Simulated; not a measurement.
# Mn2Ge (F-43m): single point with LDA

Aim: the single point of Mn2Ge with LDA.

All numbers are computed with an electronic-structure code; they aren't measurements. Logs are shortened: lines on timing, memory, paths and dates and some standing lists are left out, and cuts for length are marked.

### 1 The cell of the first run

It takes space group F-43m (No. 216, cubic). Conventional cell: a = 5.462 Å, b = 5.462 Å, c = 5.462 Å, α = 90.00°, β = 90.00°, γ = 90.00°. Around Ge (site symmetry -43m) lie 4 Mn at 2.37 Å. Mn (site symmetry -43m) has 4 Mn at 2.37 Å as nearest neighbours. Mn (site symmetry -43m) is surrounded by 4 Ge at 2.37 Å and 4 Mn at 2.37 Å.

The cell comes from a database or a generator and needn't be the stable form of this composition.

### 2 Single point, LDA, collinear spin, ferromagnetic start (another cell of the same crystal, with 3 atoms)

Input file input.yaml:

```yaml
crystal:
  lattice:
    - [0.0, 2.730959, 2.730959]
    - [2.730959, 0.0, 2.730959]
    - [2.730959, 2.730959, 0.0]
  atoms:
    - { symbol: Ge, position: [0.25, 0.25, 0.25] }
    - { symbol: Mn, position: [0.75, 0.75, 0.75], spin: 4.0 }
    - { symbol: Mn, position: [0.0, 0.0, 0.0], spin: 4.0 }
hamiltonian:
  xc: lda
  pseudopotentials: { kind: paw }
magnetization:
  spin_polarized: true
kpoints:
  mp_grid: { grid: [8, 8, 8] }
scf:
  occupations: { method: gaussian, width: 0.02 }
output:
  forces: true
  stress: true
  eigenvalues: true
  write_density: true
  write_potential: true
  elf: true
  volumetric_format: npy
```

Potentials or basis: built-in PAW.

On the command line:

```sh
$ dft run input.yaml --threads 2 --pin off --max-ram 5632MiB --backend cpu --events-out ev --progress --plain --runs-dir out
```

Log:

```text
Warning: RAYON_NUM_THREADS=2 ignored (pool sized by the plan → 2); use --threads N
Engine: dft, aarch64-unknown-linux-gnu
Pseudopotentials: kind: paw
Pseudopotential: Ge, paw, valence charge 14, recommended cutoff 420 eV (normal), Ge.paw
Pseudopotential: Mn, paw, valence charge 15, recommended cutoff 420 eV (normal), Mn.paw
Functional definition: SPW92
  exchange = slater_x
  correlation = pw_c
Crystal: 3 atoms, lattice volume = 40.736 Å³
Basis set: ecut = 420 eV, 821 PW (Γ)
Bands: 32, of which v1, the nominal top of the filled ones, is band 22 counted from 1 (21 counted from 0)
Symmetry: 24 space group operations
Space group: F-43m (ITA 216), of the structure as read, at distance tolerance 3.4e-5 Å
Magnetic group: BNS 216.74 (UNI 1576), of the structure as read, at distance tolerance 3.4e-5 Å
k-points: 29 of 512 (time reversal used)
Non-local potential: Ge, projectors of the file, l = 0: 2, l = 1: 2, l = 2: 3, l = 3: 1
Non-local potential: Mn, projectors of the file, l = 0: 3, l = 1: 2, l = 2: 3, l = 3: 1
PAW form: soft (Blöchl's): semilocal exchange-correlation on the pseudo side does not see the compensation charge
PAW frozen core: Ge, regenerated for the run's functional, and the local potential with it (the file was generated under x = pbe(κ = 0.804, μ = 0.2195149727645171), c = pbe(β = 0.06672455060314922))
PAW frozen core: Mn, regenerated for the run's functional, and the local potential with it (the file was generated under x = pbe(κ = 0.804, μ = 0.2195149727645171), c = pbe(β = 0.06672455060314922))
PAW one-centre angular grid: Ge, 590 points (default); XC on 64 Gauss nodes
PAW one-centre angular grid: Mn, 590 points (default); XC on 64 Gauss nodes
Initial density: superposition of atomic densities (chi_scale 0.1, normalization cell)
Starting moments: Σ|m| = 8 μB on 2 of 3 sites
Initial wavefunctions: pseudopotential atomic-orbital guess
Functional: x = slater, c = lda
SCF iter   1: F=—  HF=-11902.589899 eV  |F-HF|=—  |Δ(HF+E_count)|=         —  Δρ=3.47e-1 (↑3.47e-1 ↓2.44e-1)  dr2=4.11e0  dr2_m=3.21e1  M=0.331 μB ∫|m|=0.442 μB  β_m=0.30  ethr=3.10e-3  ⟨swp⟩=5.0  Hψ=6514  notcnv=0
Mixer restart at iter 1: flushing history
preconditioner: auto → none  [insulator: Δε(μ)=0.028 eV  Ē_g=15.892 eV  σ=0.020 eV  W_gap=0.66  n_scr=14 (ndim 8)  ℏωp=30.8 eV  f_vac=0.000  D(μ)=2.72/eV (n_scr^D=26)  ε∞_Penn≈4.8]
SCF iter   2: F=—  HF=-11897.722906 eV  |F-HF|=—  |Δ(HF+E_count)|=    4.87e0  Δρ=2.17e-1 (↑1.83e-1 ↓2.17e-1)  dr2=1.10e0  dr2_m=1.48e1  M=0.480 μB ∫|m|=0.571 μB  β_m=0.53  ethr=3.10e-3  ⟨swp⟩=3.0  Hψ=3979  notcnv=0  defer=231
preconditioner: auto → Kerker (q_TF=auto, 2.764 Å⁻¹)  [metal: Δε(μ)=0.004 eV  Ē_g=15.524 eV  σ=0.020 eV  W_gap=0.12  n_scr=14 (ndim 8)  ℏωp=30.8 eV  f_vac=0.000  D(μ)=3.69/eV (n_scr^D=58)]
spin=Collinear: Kerker preconditioning applied to the charge; magnetization (m = ρ↑ − ρ↓) channel mixes plain (no charge-response kernel on spin).
SCF iter   3: F=—  HF=-11898.606730 eV  |F-HF|=—  |Δ(HF+E_count)|=   8.84e-1  Δρ=7.91e-2 (↑7.91e-2 ↓5.78e-2)  dr2=3.88e-1  dr2_m=1.63e0  M=0.220 μB ∫|m|=0.332 μB  β_m=0.58  ethr=2.50e-3  ⟨swp⟩=3.2  Hψ=4176  notcnv=0  defer=228
SCF iter   4: F=—  HF=-11898.165844 eV  |F-HF|=—  |Δ(HF+E_count)|=   4.41e-1  Δρ=3.62e-2 (↑3.54e-2 ↓3.62e-2)  dr2=4.81e-1  dr2_m=4.15e-1  M=0.022 μB ∫|m|=1.131 μB  β_m=0.79  ethr=8.81e-4  ⟨swp⟩=3.4  Hψ=3842  notcnv=0  defer=232
SCF iter   5: F=—  HF=-11898.035266 eV  |F-HF|=—  |Δ(HF+E_count)|=   1.31e-1  Δρ=2.89e-2 (↑2.48e-2 ↓2.89e-2)  dr2=4.09e-2  dr2_m=2.64e-1  M=-0.011 μB ∫|m|=1.666 μB  β_m=0.90  ethr=8.81e-4  ⟨swp⟩=2.7  Hψ=2653  notcnv=0  defer=232
SCF iter   6: F=—  HF=-11898.105531 eV  |F-HF|=—  |Δ(HF+E_count)|=   7.03e-2  Δρ=3.09e-2 (↑3.09e-2 ↓8.64e-3)  dr2=1.84e-1  dr2_m=1.37e-1  M=-0.012 μB ∫|m|=2.202 μB  β_m=0.74  ethr=9.30e-5  ⟨swp⟩=3.1  Hψ=4098  notcnv=0  defer=225
SCF iter   7: F=—  HF=-11898.069276 eV  |F-HF|=—  |Δ(HF+E_count)|=   3.63e-2  Δρ=1.91e-2 (↑1.68e-2 ↓1.91e-2)  dr2=1.20e-2  dr2_m=1.18e-1  M=-0.012 μB ∫|m|=2.393 μB  β_m=0.87  ethr=9.30e-5  ⟨swp⟩=3.1  Hψ=3827  notcnv=0  defer=225
SCF iter   8: F=—  HF=-11898.058315 eV  |F-HF|=—  |Δ(HF+E_count)|=   1.10e-2  Δρ=9.21e-3 (↑8.32e-3 ↓9.21e-3)  dr2=3.88e-2  dr2_m=1.64e-2  M=-0.012 μB ∫|m|=2.761 μB  β_m=0.94  ethr=2.72e-5  ⟨swp⟩=2.6  Hψ=3401  notcnv=0  defer=225
SCF iter   9: F=—  HF=-11898.058547 eV  |F-HF|=—  |Δ(HF+E_count)|=   2.32e-4  Δρ=5.92e-3 (↑5.92e-3 ↓5.15e-3)  dr2=6.37e-4  dr2_m=1.13e-2  M=-0.012 μB ∫|m|=2.787 μB  β_m=0.70  ethr=2.72e-5  ⟨swp⟩=3.0  Hψ=3802  notcnv=0  defer=225
SCF iter  10: F=—  HF=-11898.056573 eV  |F-HF|=—  |Δ(HF+E_count)|=   1.97e-3  Δρ=6.76e-4 (↑6.76e-4 ↓4.68e-4)  dr2=3.56e-5  dr2_m=1.11e-4  M=-0.012 μB ∫|m|=2.706 μB  β_m=0.85  ethr=1.45e-6  ⟨swp⟩=2.0  Hψ=3278  notcnv=0  defer=225
SCF iter  11: F=—  HF=-11898.056552 eV  |F-HF|=—  |Δ(HF+E_count)|=   2.10e-5  Δρ=1.55e-4 (↑1.55e-4 ↓5.80e-5)  dr2=3.58e-6  dr2_m=3.65e-6  M=-0.012 μB ∫|m|=2.700 μB  β_m=0.93  ethr=8.09e-8  ⟨swp⟩=2.0  Hψ=2804  notcnv=0  defer=225
SCF iter  12: F=—  HF=-11898.056553 eV  |F-HF|=—  |Δ(HF+E_count)|=   8.32e-7  Δρ=2.56e-5 (↑2.56e-5 ↓9.79e-6)  dr2=4.71e-7  dr2_m=2.96e-8  M=-0.012 μB ∫|m|=2.698 μB  β_m=0.96  ethr=8.13e-9  ⟨swp⟩=2.0  Hψ=2492  notcnv=0  defer=225
SCF iter  13: F=—  HF=-11898.056553 eV  |F-HF|=—  |Δ(HF+E_count)|=   1.62e-8  Δρ=5.99e-6 (↑5.99e-6 ↓5.42e-6)  dr2=5.19e-8  dr2_m=1.06e-9  M=-0.012 μB ∫|m|=2.698 μB  β_m=0.98  ethr=1.07e-9  ⟨swp⟩=2.0  Hψ=2169  notcnv=0  defer=225
SCF iter  14: F=—  HF=-11898.056553 eV  |F-HF|=—  |Δ(HF+E_count)|=   6.78e-9  Δρ=3.88e-6 (↑3.82e-6 ↓3.88e-6)  dr2=1.78e-8  dr2_m=8.87e-11  M=-0.012 μB ∫|m|=2.698 μB  β_m=0.99  ethr=1.18e-10  ⟨swp⟩=2.3  Hψ=2546  notcnv=0  defer=225
SCF iter  15: F=-11898.056553 eV  HF=-11898.056553 eV  |F-HF|=4.22e-9  |Δ(HF+E_count)|=   1.43e-9  Δρ=1.82e-6 (↑1.82e-6 ↓1.31e-6)  dr2=4.88e-9  dr2_m=3.90e-11  M=-0.012 μB ∫|m|=2.698 μB  ethr=4.05e-11  ⟨swp⟩=10.5  Hψ=12048  notcnv=0
SCF 1 converged in 15 iterations: F = -11898.056553 eV  dr2 = 4.88e-9
Initial density: read from a saved state, or passed on in memory by an earlier SCF of this step, an earlier step, the calling program or the single point that the run made first
Starting moments: Σ|m| = 8 μB on 2 of 3 sites; this step starts from the density that it was given
Initial wavefunctions: those read from a saved state, or passed on in memory by an earlier step or the calling program
iter 1 solved again at ethr=1.11e-11 eV; its pass at ethr=2.27e-6 eV (dr2=4.88e-9 eV) is discarded
SCF iter   1: F=—  HF=-11898.056553 eV  |F-HF|=—  |Δ(HF+E_count)|=         —  Δρ=1.82e-6 (↑1.82e-6 ↓1.31e-6)  dr2=4.88e-9  dr2_m=3.90e-11  M=-0.012 μB ∫|m|=2.698 μB  ethr=1.11e-11  ⟨swp⟩=1.0  Hψ=8705  notcnv=0
preconditioner: auto → none  [insulator: Δε(μ)=0.078 eV  Ē_g=16.115 eV  σ=0.020 eV  W_gap=0.71  n_scr=14 (ndim 8)  ℏωp=30.8 eV  f_vac=0.012  D(μ)=0.49/eV (n_scr^D=0)  ε∞_Penn≈4.6]
SCF iter   2: F=—  HF=-11898.088042 eV  |F-HF|=—  |Δ(HF+E_count)|=   3.15e-2  Δρ=2.75e-2 (↑2.20e-2 ↓2.75e-2)  dr2=1.12e0  dr2_m=3.00e-3  M=-0.011 μB ∫|m|=1.667 μB  ethr=2.27e-6  ⟨swp⟩=1.3  Hψ=8360  notcnv=0
SCF iter   3: F=—  HF=-11898.056493 eV  |F-HF|=—  |Δ(HF+E_count)|=   3.15e-2  Δρ=2.13e-3 (↑7.50e-4 ↓2.13e-3)  dr2=3.59e-3  dr2_m=2.01e-4  M=-0.012 μB ∫|m|=2.784 μB  ethr=2.27e-6  ⟨swp⟩=1.1  Hψ=4891  notcnv=0
an SCF towards the filling of the open d shells in which the orbitals that avoid the neighbouring atoms hold both spins ahead of the others, with the run's symmetry operations kept, reached no lower state that the run goes on to. This is no proof of a minimum
iter 1 solved again at ethr=1.11e-11 eV; its pass at ethr=2.27e-6 eV (dr2=4.88e-9 eV) is discarded
SCF iter   1: F=—  HF=-11898.056553 eV  |F-HF|=—  |Δ(HF+E_count)|=         —  Δρ=1.82e-6 (↑1.82e-6 ↓1.31e-6)  dr2=4.88e-9  dr2_m=3.90e-11  M=-0.012 μB ∫|m|=2.698 μB  ethr=1.11e-11  ⟨swp⟩=1.0  Hψ=8705  notcnv=0
SCF iter   2: F=—  HF=-11898.088042 eV  |F-HF|=—  |Δ(HF+E_count)|=   3.15e-2  Δρ=2.75e-2 (↑2.20e-2 ↓2.75e-2)  dr2=1.12e0  dr2_m=3.00e-3  M=-0.011 μB ∫|m|=1.667 μB  ethr=2.27e-6  ⟨swp⟩=1.3  Hψ=8360  notcnv=0
SCF iter   3: F=—  HF=-11898.056493 eV  |F-HF|=—  |Δ(HF+E_count)|=   3.15e-2  Δρ=2.13e-3 (↑7.50e-4 ↓2.13e-3)  dr2=3.59e-3  dr2_m=2.01e-4  M=-0.012 μB ∫|m|=2.784 μB  ethr=2.27e-6  ⟨swp⟩=1.1  Hψ=4891  notcnv=0
an SCF towards the filling of the open d shells in which the orbitals that avoid the neighbouring atoms hold both spins ahead of the others, with the run's symmetry operations kept, reached no lower state that the run goes on to. This is no proof of a minimum
WARN: the starting moments were not kept: 1 of 2 ended reversed and 1 kept their direction, counting a site from 0.1 μB. The largest reversed, site 2 (counted from 0, in the order of the report's site_moments_mub), started with +4.0 μB and closes at -1.2e0 μB in its sphere. The net magnetisation is 1.1e-2 μB in size, at most 0.1 of the 8 μB that the starting moments add up to as vectors. The SCF closed on another magnetic arrangement than the starting moments describe; that does not show which of the two is lower. To try another start: change the starting moments (crystal.atoms[].spin, magnetization.per_species, magnetization.initial_magnetization, or on a non-collinear deck that types none of these the spinor_matrix: blocks that start its atoms; where the total moment is fixed, keep their sum and leave initial_magnetization as it is; typed ones take the place of any that the run laid by itself, positive ones on a crystal's lanthanoids without a Hubbard term where scf.initial_density.shell_occupations: [] is typed); see also scf.mixing.spin_hold.
SCF converged after 15 iterations
Magnetization: -0.0117 μB (21.9941 up, 22.0059 down)
Absolute magnetization: 2.6993 μB (∫|ρ↑−ρ↓|, with the PAW one-centre terms)
Spin contamination: 0.7475 ħ² per cell (⟨S²⟩ above its minimum at these occupations)
Per-site moments (μB) at R_I (Å): [(-0.022515933829074592, 0.9755954466611705), (1.23165407273629, 0.9755954466611705), (-1.1792597994875749, 0.9755954466611705)]
Free energy (F): -11898.056553 eV
Harris-Foulkes:  -11898.056553 eV  (|F-HF|=4.22e-9)
Internal energy: -11898.056455 eV  (E = F + TS)
E sigma→0 (E₀):  -11898.056504 eV
Entropy (-TS):   -0.000098 eV (-0.033 meV/atom)
Fermi energy:    15.197301 eV
--- Per-component energies (eV) ---
  E_band       = -512.181431
  E_kinetic    = 732.087026
  E_local      = -5891.252826  (includes V_loc(G=0)·N_el)
  E_nonlocal   = 910.108040
  E_hartree    = 2505.419179
  E_xc         = -305.331400
  E_vxc        = -361.390467  (∫ρ·V_xc dr)
  E_paw        = -4424.537688  (= ΣΔE_a)
  E_vpaw       = -912.569433  (= ΣTr[D̂ρ^β])
  E_aug_tail   = 0.000331  (compensation charges beyond the density's cutoff)
  E_ewald      = -5427.225349
  E_core_change = 2.676232  (= ΣΔE_core)
  E_smearing   = -0.000098  (= −TS)
  E_closure    = 0.000000  (closes the sum)
  Σ components = -11898.056553   (vs F -11898.056553, Δ=0.00e0)
--- Forces (eV/Å), atoms counted from 1 ---
  atom   1  Ge    -0.00000000     0.00000000     0.00000000
  atom   2  Mn     0.00000000    -0.00000000    -0.00000000
  atom   3  Mn     0.00000000    -0.00000000     0.00000000
  max |Σ_I F_I| component: 5.55e-17 eV/Å
--- Stress (GPa, compression-positive) ---
       -8.389066       0.000000      -0.000000
       -0.000000      -8.389066      -0.000000
       -0.000000      -0.000000      -8.389066
  P = ⅓ Tr σ = -8.3891 GPa (-83.891 kbar)
--- Band table (eV; the first three rows and the last of 58) ---
  k-point 0 ↑: bands = ["-63.9820", "-62.4493", "-33.1139", "-33.1139", "-33.1139", "-31.6275", "-31.6275", "-31.6275", "-8.9030", "-8.9030", "-8.9030", "-8.8973", "-8.8973", "4.0028", "12.5563", "12.5563", "12.5563", "12.6801", "12.6801", "13.7437", "13.7437", "13.7437", "16.2964", "16.2964", "20.1933", "20.3970", "20.3970", "20.3970", "23.9897", "23.9897", "23.9897", "26.3928"]
  k-point 1 ↑: bands = ["-63.9815", "-62.4499", "-33.1152", "-33.1152", "-33.1141", "-31.6285", "-31.6263", "-31.6263", "-8.9034", "-8.9027", "-8.9027", "-8.8963", "-8.8963", "4.2188", "12.1811", "12.1811", "12.3782", "13.1017", "13.1017", "13.4101", "13.7835", "13.7835", "16.2569", "16.2569", "19.0552", "20.2760", "20.2760", "21.2316", "23.5600", "23.9011", "23.9011", "26.1469"]
  k-point 2 ↑: bands = ["-63.9800", "-62.4513", "-33.1184", "-33.1184", "-33.1148", "-31.6307", "-31.6233", "-31.6233", "-8.9045", "-8.9019", "-8.9019", "-8.8941", "-8.8941", "4.8276", "11.4869", "11.8800", "11.8800", "13.1223", "13.2856", "13.2856", "14.1569", "14.1569", "16.1466", "16.1466", "17.8098", "19.9539", "19.9539", "20.8715", "23.2950", "23.2950", "24.5528", "26.7588"]
  k-point 28 ↓: bands = ["-63.7077", "-62.6362", "-32.9156", "-32.9134", "-32.8656", "-31.7972", "-31.7473", "-31.7459", "-8.9148", "-8.9139", "-8.9076", "-8.8992", "-8.8937", "6.5175", "10.7606", "11.2055", "12.1827", "12.8500", "13.5267", "13.5328", "13.6323", "14.9747", "15.8364", "16.0031", "16.0185", "16.3011", "16.4212", "23.1992", "23.5354", "24.6328", "25.4374", "30.2690"]
```

It took 19 s on 2 threads of Arm Neoverse V2, shared host; peak memory 0.51 GiB.

What came out:

* Free energy: -11898.0566 eV
* Pressure: -8.4 GPa
* Band gap on the k mesh: none (metal or under the smearing width)
* Net moment: -0.01 μB per cell
* Absolute moment: 2.70 μB per cell
* Site moments: Ge -0.02; Mn +1.23, -1.18 μB

Caveat: the PAW data sets come from PBE, with cores solved anew for the run's functional, which leaves a small shift of forces and pressure; the starting moments weren't kept.
